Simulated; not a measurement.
**ZrZn: response to strain**

Aim: deform ZrZn (equal xx and yy strain of +1 %) and compute stress, forces and field gradients with LAPW, PAW and all-electron datasets made for the crystal.

Computed with an electronic-structure code (DFT PBEsol, scalar-relativistic, unless a step's input says otherwise).

## Step 1: The structure to begin with

It takes space group Pm-3m (No. 221, cubic). Conventional cell: a = 3.336 Å, b = 3.336 Å, c = 3.336 Å, α = 90.00°, β = 90.00°, γ = 90.00°. Zr (site symmetry m-3m) has 8 Zn at 2.89 Å as nearest neighbours. Zn (site symmetry m-3m) has 8 Zr at 2.89 Å as nearest neighbours.

Structure file:

```cif
data_structure
_symmetry_space_group_name_H-M 'Pm-3m'
_symmetry_Int_Tables_number 221
_cell_length_a 3.3360
_cell_length_b 3.3360
_cell_length_c 3.3360
_cell_angle_alpha 90.000
_cell_angle_beta 90.000
_cell_angle_gamma 90.000
_cell_volume 37.13
loop_
_atom_site_label
_atom_site_type_symbol
_atom_site_symmetry_multiplicity
_atom_site_Wyckoff_symbol
_atom_site_fract_x
_atom_site_fract_y
_atom_site_fract_z
_atom_site_occupancy
Zr1 Zr 1 b 0.50000 0.50000 0.50000 1
Zn1 Zn 1 a 0.00000 0.00000 0.00000 1
```

The file gives the conventional cell by its symmetry; the runs use the cell typed in the input.

Atoms are numbered in the order of the input: Zr1, Zn2.

## Step 2: The deformed structure

Space group Pm-3m before, P4/mmm after.

## Step 3: Full-potential LAPW

File input.yaml:

```yaml
crystal:
  lattice:
    - [3.36936, 0.0, 0.0]
    - [0.0, 3.36936, 0.0]
    - [0.0, 0.0, 3.336]
  atoms:
    - { symbol: Zr, position: [0.5, 0.5, 0.5] }
    - { symbol: Zn, position: [0.0, 0.0, 0.0] }
kpoints:
  mp_grid: { grid: [10, 10, 10] }
  band_path:
    path:
      - [0.0, 0.0, 0.0]
      - [0.0, 0.5, 0.0]
      - [0.5, 0.5, 0.0]
      - [0.0, 0.0, 0.0]
      - [0.0, 0.0, 0.5]
      - [0.0, 0.5, 0.5]
      - [0.5, 0.5, 0.5]
      - [0.0, 0.0, 0.5]
      - [0.0, 0.5, 0.0]
    npoints: 5
scf:
  occupations: { method: fermi_dirac, width: 0.08 }
hamiltonian:
  xc: pbesol
  pseudopotentials: { kind: all_electron, lapw: { basis_error: 0.0005 } }
output:
  forces: true
  stress: true
  eigenvalues: true
```

Command:

```bash
$ dft run input.yaml --threads 1 --pin off --max-ram 3072MiB --backend cpu --events-out ev --progress --plain --runs-dir out
```

What it wrote:

```text
LAPW: plane waves up to 7.713 Å⁻¹, error target 5.0e-4 eV per atom; small_component_spin mean_spin; Zn in spheres of 1.468 Å, 20 of its electrons in bands, Dirac shells []; Zr in spheres of 1.440 Å, 28 of its electrons in bands, Dirac shells []
Engine: dft
Pseudopotentials: kind: all_electron
Pseudopotential: Zr, LAPW, valence charge 28, Koelling and Harmon's equation, gaussian nucleus
Pseudopotential: Zn, LAPW, valence charge 20, Koelling and Harmon's equation, gaussian nucleus
Functional definition: PBEsol
  exchange = pbesol_x
  correlation = pbesol_c
Crystal: 2 atoms, lattice volume = 37.872 Å³
Basis set: ecut = 226.63817424739386 eV, 289 PW (Γ), exchange–correlation at level 2
Bands: 29, of which v1, the nominal top of the filled ones, is band 24 counted from 1 (23 counted from 0)
Symmetry: 16 space group operations
Space group: P4/mmm (ITA 123), of the structure as read, at distance tolerance 3.4e-5 Å
k-points: 126 of 1000
Non-local potential: Zr, projectors of the file, none
Non-local potential: Zn, projectors of the file, none
Initial density: superposition of atomic densities (chi_scale 0.1, normalization cell, long waves kept (reshape's long-wave potential 0.00 eV rms))
Initial wavefunctions: plane waves of lowest kinetic energy (no species holds an atomic orbital)
Functional: x = pbesol(κ = 0.804, μ = 0.12345679012345678), c = pbesol(β = 0.046)
iter 1 solved again at ethr=2.20e-4 eV; its pass at ethr=1.00e-1 eV (dr2=1.05e-1 eV) is discarded
SCF iter   1: F=—  HF=-146707.837562 eV  |F-HF|=—  |Δ(HF+E_count)|=         —  Δρ=1.81e-2  dr2=1.06e-1  ethr=2.20e-4  ⟨swp⟩=2.9  Hψ=23565  notcnv=0
preconditioner: auto → Kerker (q_TF=auto, 2.838 Å⁻¹)  [metal: Δε(μ)=0.033 eV  Ē_g=13.752 eV  σ=0.080 eV  W_gap=0.10  n_scr=18 (ndim 8)  ℏωp=28.3 eV  f_vac=0.000  D(μ)=0.64/eV (n_scr^D=0)]
SCF iter   2: F=—  HF=-146707.766142 eV  |F-HF|=—  |Δ(HF+E_count)|=   7.14e-2  Δρ=1.15e-2  dr2=8.10e-2  ethr=2.20e-4  ⟨swp⟩=3.0  Hψ=12070  notcnv=0
SCF iter   3: F=—  HF=-146707.419896 eV  |F-HF|=—  |Δ(HF+E_count)|=   3.46e-1  Δρ=8.68e-3  dr2=2.89e-2  ethr=1.69e-4  ⟨swp⟩=2.8  Hψ=11210  notcnv=0
SCF iter   4: F=—  HF=-146707.407222 eV  |F-HF|=—  |Δ(HF+E_count)|=         —  Δρ=4.06e-3  dr2=7.34e-3  ethr=6.01e-5  ⟨swp⟩=2.0  Hψ=10782  notcnv=0
the basis was enlarged: its passes take 264.5 KiB over the memory plan, 1 of 1 planned eigensolver slots
SCF iter   5: F=—  HF=-146707.407171 eV  |F-HF|=—  |Δ(HF+E_count)|=   5.09e-5  Δρ=1.22e-3  dr2=9.52e-4  ethr=1.53e-5  ⟨swp⟩=2.0  Hψ=10912  notcnv=0
iter 6 solved again at ethr=7.65e-8 eV; its pass at ethr=1.98e-6 eV (dr2=3.67e-5 eV) is discarded
SCF iter   6: F=—  HF=-146707.406598 eV  |F-HF|=—  |Δ(HF+E_count)|=   5.72e-4  Δρ=3.07e-4  dr2=3.67e-5  ethr=7.65e-8  ⟨swp⟩=2.0  Hψ=18427  notcnv=0
SCF iter   7: F=—  HF=-146707.406555 eV  |F-HF|=—  |Δ(HF+E_count)|=   4.32e-5  Δρ=1.12e-4  dr2=3.63e-6  ethr=7.64e-8  ⟨swp⟩=2.0  Hψ=10919  notcnv=0
SCF iter   8: F=—  HF=-146707.406553 eV  |F-HF|=—  |Δ(HF+E_count)|=   2.31e-6  Δρ=3.71e-5  dr2=5.36e-7  ethr=7.56e-9  ⟨swp⟩=2.0  Hψ=10914  notcnv=0
SCF iter   9: F=—  HF=-146707.406553 eV  |F-HF|=—  |Δ(HF+E_count)|=   6.73e-8  Δρ=1.14e-5  dr2=1.00e-7  ethr=1.12e-9  ⟨swp⟩=2.0  Hψ=10914  notcnv=0
SCF iter  10: F=-146707.406553 eV  HF=-146707.406553 eV  |F-HF|=4.92e-9  |Δ(HF+E_count)|=   4.29e-8  Δρ=3.75e-6  dr2=7.77e-9  ethr=2.09e-10  ⟨swp⟩=2.0  Hψ=10914  notcnv=0
SCF 1 converged in 10 iterations: F = -146707.406553 eV  dr2 = 7.77e-9
NSCF: frozen V_eff on 41 k-points
SCF converged after 10 iterations
Free energy (F): -146707.406553 eV
Harris-Foulkes:  -146707.406553 eV  (|F-HF|=4.92e-9)
Internal energy: -146707.391586 eV  (E = F + TS)
E sigma→0 (E₀):  -146707.399069 eV
Entropy (-TS):   -0.014967 eV (-7.484 meV/atom)
Fermi energy:    14.944145 eV
--- Per-component energies (eV) ---
  E_band       = -3916.053830
  E_kinetic    = 150808.686509
  E_xc         = -4965.646441
  E_electrostatic = -292550.431654  (all electrons and nuclei)
  E_smearing   = -0.014967  (= −TS)
  E_closure    = 0.000000  (closes the sum)
  E_atoms      = -146697.416228  (free atoms, spherical and without spin; not in F)
  Σ components = -146707.406553   (vs F -146707.406553, Δ=0.00e0)
  Basis errors (estimates in eV, not in F): energy 1.2e-4 per atom: plane waves 1.0e-4 (5.3e-5 summed), levels above the bands 7.3e-33, relativity 1.4e-8, radial functions 2.0e-5, core shells 3.0e-7; eigenvalues (radial functions only) 8.7e-7; not estimated: angular momenta, meshes, grids; target (lapw.basis_error) 5.0e-4; muffin-tin radii Zn 1.468 Å, Zr 1.440 Å
--- Forces (eV/Å), atoms counted from 1 ---
  atom   1  Zr    -0.00000000     0.00000000     0.00000000
  atom   2  Zn     0.00000000     0.00000000     0.00000000
  max |Σ_I F_I| component: 1.06e-29 eV/Å
--- Stress (GPa, compression-positive) ---
       -6.271673       0.000000       0.000000
        0.000000      -6.271673       0.000000
        0.000000       0.000000      -5.863723
  P = ⅓ Tr σ = -6.1357 GPa (-61.357 kbar)
--- Band table (eV; the first three rows and the last of 126) ---
  k-point 0: bands = ["-296.6077", "-296.6077", "-296.6069", "-154.0394", "-154.0391", "-154.0391", "-154.0254", "-154.0243", "-110.6754", "-64.9850", "-64.9850", "-64.9840", "-33.9183", "-11.8152", "-11.8152", "-11.7925", "7.1471", "7.7648", "7.7649", "8.0763", "8.0851", "8.0851", "14.0803", "14.0911", "18.2599", "18.3223", "18.3223", "20.2269", "20.2269"]
  k-point 1: bands = ["-296.6077", "-296.6077", "-296.6069", "-154.0394", "-154.0391", "-154.0391", "-154.0254", "-154.0243", "-110.6754", "-64.9850", "-64.9850", "-64.9841", "-33.9154", "-11.8301", "-11.8121", "-11.8121", "7.3151", "7.7776", "7.7954", "8.0801", "8.0802", "8.0802", "14.1075", "14.1166", "17.7645", "17.7645", "18.2657", "19.8566", "20.9104"]
  k-point 2: bands = ["-296.6077", "-296.6077", "-296.6069", "-154.0394", "-154.0391", "-154.0391", "-154.0254", "-154.0243", "-110.6754", "-64.9850", "-64.9850", "-64.9843", "-33.9079", "-11.9273", "-11.8038", "-11.8038", "7.7613", "7.8110", "7.9175", "8.0676", "8.0676", "8.0903", "13.9938", "14.1863", "16.9025", "16.9025", "18.2812", "18.9800", "22.1625"]
  k-point 125: bands = ["-296.6077", "-296.6077", "-296.6069", "-154.0394", "-154.0391", "-154.0391", "-154.0254", "-154.0243", "-110.6753", "-64.9856", "-64.9856", "-64.9847", "-33.8375", "-12.0795", "-12.0672", "-12.0672", "7.9316", "7.9316", "7.9359", "8.2922", "8.3002", "12.3045", "12.3045", "12.3277", "15.2426", "19.6895", "19.7744", "20.5689", "20.5689"]
```

It took 27 s on 1 thread of Intel Xeon Platinum 8488C (Sapphire Rapids), shared host; peak memory 0.56 GiB.

Result: pressure -6.14 GPa; no gap.

## Step 4: Frozen-core PAW

File input.yaml:

```yaml
crystal:
  lattice:
    - [3.36936, 0.0, 0.0]
    - [0.0, 3.36936, 0.0]
    - [0.0, 0.0, 3.336]
  atoms:
    - { symbol: Zr, position: [0.5, 0.5, 0.5] }
    - { symbol: Zn, position: [0.0, 0.0, 0.0] }
kpoints:
  mp_grid: { grid: [10, 10, 10] }
scf:
  occupations: { method: fermi_dirac, width: 0.08 }
hamiltonian:
  xc: pbesol
  pseudopotentials: { kind: paw }
output:
  forces: true
  stress: true
  eigenvalues: true
  efg: { contact_densities: true }
```

Command:

```bash
$ dft run input.yaml --threads 1 --pin off --max-ram 3072MiB --backend cpu --events-out ev --progress --plain --runs-dir out
```

What it wrote:

```text
Zr: output.efg is read without spin–orbit coupling, which moves field gradients at and beside such atoms by some per cent and up to a factor of two; PAW files take it under magnetization.noncollinear and magnetization.spin_orbit
Engine: dft
Pseudopotentials: kind: paw
Pseudopotential: Zr, paw, valence charge 12, recommended cutoff 420 eV (normal)
Pseudopotential: Zn, paw, valence charge 12, recommended cutoff 420 eV (normal)
Functional definition: PBEsol
  exchange = pbesol_x
  correlation = pbesol_c
Crystal: 2 atoms, lattice volume = 37.872 Å³
Basis set: ecut = 420 eV, 739 PW (Γ), exchange–correlation on 48×48×48 points (8 copies of the dense FFT grid, shifted against one another)
Bands: 16, of which v1, the nominal top of the filled ones, is band 12 counted from 1 (11 counted from 0)
Symmetry: 16 space group operations
Space group: P4/mmm (ITA 123), of the structure as read, at distance tolerance 3.4e-5 Å
k-points: 126 of 1000
Non-local potential: Zr, projectors of the file, l = 0: 3, l = 1: 2, l = 2: 2, l = 3: 2
Non-local potential: Zn, projectors of the file, l = 0: 2, l = 1: 2, l = 2: 3, l = 3: 1
PAW form: soft (Blöchl's): semilocal exchange-correlation on the pseudo side does not see the compensation charge
PAW frozen core: Zr, regenerated for the run's functional, and the local potential with it (the file was generated under x = pbe(κ = 0.804, μ = 0.2195149727645171), c = pbe(β = 0.06672455060314922))
PAW frozen core: Zn, regenerated for the run's functional, and the local potential with it (the file was generated under x = pbe(κ = 0.804, μ = 0.2195149727645171), c = pbe(β = 0.06672455060314922))
PAW one-centre angular grid: Zr, 590 points (default); XC on 64 Gauss nodes
PAW one-centre angular grid: Zn, 590 points (default); XC on 64 Gauss nodes
Initial density: superposition of atomic densities (neutral atoms: chi_scale 0, normalization atom), corrected by the library's trained network
Initial wavefunctions: pseudopotential atomic-orbital guess
Functional: x = pbesol(κ = 0.804, μ = 0.12345679012345678), c = pbesol(β = 0.046)
SCF iter   1: F=—  HF=-7410.106385 eV  |F-HF|=—  |Δ(HF+E_count)|=         —  Δρ=3.45e-3  dr2=3.60e-3  ethr=1.77e-3  ⟨swp⟩=5.0  Hψ=9331  notcnv=0
preconditioner: auto → none  [metal: Δε(μ)=0.043 eV  Ē_g=13.662 eV  σ=0.080 eV  W_gap=0.13  n_scr=6 (ndim 8)  ℏωp=28.3 eV  f_vac=0.000  D(μ)=0.62/eV (n_scr^D=0)  sad-step TF]
SCF iter   2: F=—  HF=-7410.104470 eV  |F-HF|=—  |Δ(HF+E_count)|=   1.91e-3  Δρ=1.55e-3  dr2=8.34e-4  ethr=1.50e-5  ⟨swp⟩=2.1  Hψ=3796  notcnv=0
SCF iter   3: F=—  HF=-7410.104268 eV  |F-HF|=—  |Δ(HF+E_count)|=   2.02e-4  Δρ=1.01e-3  dr2=3.65e-4  ethr=3.47e-6  ⟨swp⟩=2.0  Hψ=3376  notcnv=0
SCF iter   4: F=—  HF=-7410.104171 eV  |F-HF|=—  |Δ(HF+E_count)|=   9.64e-5  Δρ=3.54e-4  dr2=1.72e-5  ethr=1.52e-6  ⟨swp⟩=2.0  Hψ=3016  notcnv=0
SCF iter   5: F=—  HF=-7410.104149 eV  |F-HF|=—  |Δ(HF+E_count)|=   2.21e-5  Δρ=8.32e-5  dr2=8.29e-7  ethr=7.17e-8  ⟨swp⟩=2.0  Hψ=2959  notcnv=0
SCF iter   6: F=-7410.104150 eV  HF=-7410.104150 eV  |F-HF|=8.29e-8  |Δ(HF+E_count)|=   6.47e-7  Δρ=1.95e-5  dr2=6.26e-8  ethr=4.17e-10  ⟨swp⟩=2.9  Hψ=8117  notcnv=0
SCF 1 converged in 6 iterations: F = -7410.104150 eV  dr2 = 6.26e-8
SCF converged after 6 iterations
Free energy (F): -7410.104150 eV
Harris-Foulkes:  -7410.104150 eV  (|F-HF|=8.29e-8)
Internal energy: -7410.089174 eV  (E = F + TS)
E sigma→0 (E₀):  -7410.096662 eV
Entropy (-TS):   -0.014976 eV (-7.488 meV/atom)
Fermi energy:    12.720307 eV
--- Per-component energies (eV) ---
  E_band       = -38.341286
  E_kinetic    = 463.141978
  E_local      = -2191.063131  (includes V_loc(G=0)·N_el)
  E_nonlocal   = 690.891149
  E_hartree    = 855.450849
  E_xc         = -296.970710
  E_vxc        = -243.830036  (∫ρ·V_xc dr)
  E_paw        = -4685.432964  (= ΣΔE_a)
  E_vpaw       = -468.372257  (= ΣTr[D̂ρ^β])
  E_aug_tail   = -0.000336  (compensation charges beyond the density's cutoff)
  E_ewald      = -2247.069083
  E_core_change = 0.963075  (= ΣΔE_core)
  E_smearing   = -0.014976  (= −TS)
  E_closure    = 0.000000  (closes the sum)
  Σ components = -7410.104150   (vs F -7410.104150, Δ=0.00e0)
--- Forces (eV/Å), atoms counted from 1 ---
  atom   1  Zr     0.00000000    -0.00000000    -0.00000000
  atom   2  Zn    -0.00000000     0.00000000     0.00000000
  max |Σ_I F_I| component: 2.84e-29 eV/Å
--- Stress (GPa, compression-positive) ---
       -6.281039       0.000000       0.000000
        0.000000      -6.281039       0.000000
        0.000000       0.000000      -5.873450
  P = ⅓ Tr σ = -6.1452 GPa (-61.452 kbar)
--- PAW observables at the nuclei: V_zz in 10²¹ V/m², potentials from the cell's mean, atoms counted from 1 ---
  atom   1  Zr V_zz =    -0.106984   η = 0.0000   by run symmetry: allowed
            electrostatic potential = -5927.190814 V   contact ρ = 489714.078549 e/Å³
  atom   2  Zn V_zz =    -0.035050   η = 0.0000   by run symmetry: allowed
            electrostatic potential = -3947.975898 V   contact ρ = 166288.673117 e/Å³
--- Band table (eV; the first three rows and the last of 126) ---
  k-point 0: bands = ["-36.1431", "-14.0395", "-14.0395", "-14.0168", "4.9250", "5.5269", "5.5270", "5.8364", "5.8453", "5.8453", "11.8558", "11.8666", "16.0354", "16.0978", "16.0978", "18.0045"]
  k-point 1: bands = ["-36.1403", "-14.0544", "-14.0364", "-14.0364", "5.0931", "5.5396", "5.5574", "5.8402", "5.8404", "5.8404", "11.8831", "11.8920", "15.5404", "15.5404", "16.0412", "17.6342"]
  k-point 2: bands = ["-36.1328", "-14.1516", "-14.0281", "-14.0281", "5.5346", "5.5728", "5.6839", "5.8278", "5.8278", "5.8503", "11.7697", "11.9618", "14.6786", "14.6786", "16.0564", "16.7574"]
  k-point 125: bands = ["-36.0624", "-14.3035", "-14.2912", "-14.2912", "5.6924", "5.6924", "5.6966", "6.0522", "6.0602", "10.0808", "10.0808", "10.1040", "13.0221", "17.4650", "17.5499", "18.3460"]
```

Wall time 4.7 s (1 thread of Intel Xeon Platinum 8488C (Sapphire Rapids), shared host); peak memory 0.46 GiB.

Result: pressure -6.15 GPa; no gap; Vzz Zr1 -0.11 (η = 0.00), Zn2 -0.04 (η = 0.00) (10²¹ V/m²).

(Part 1 of 2 ends here.)
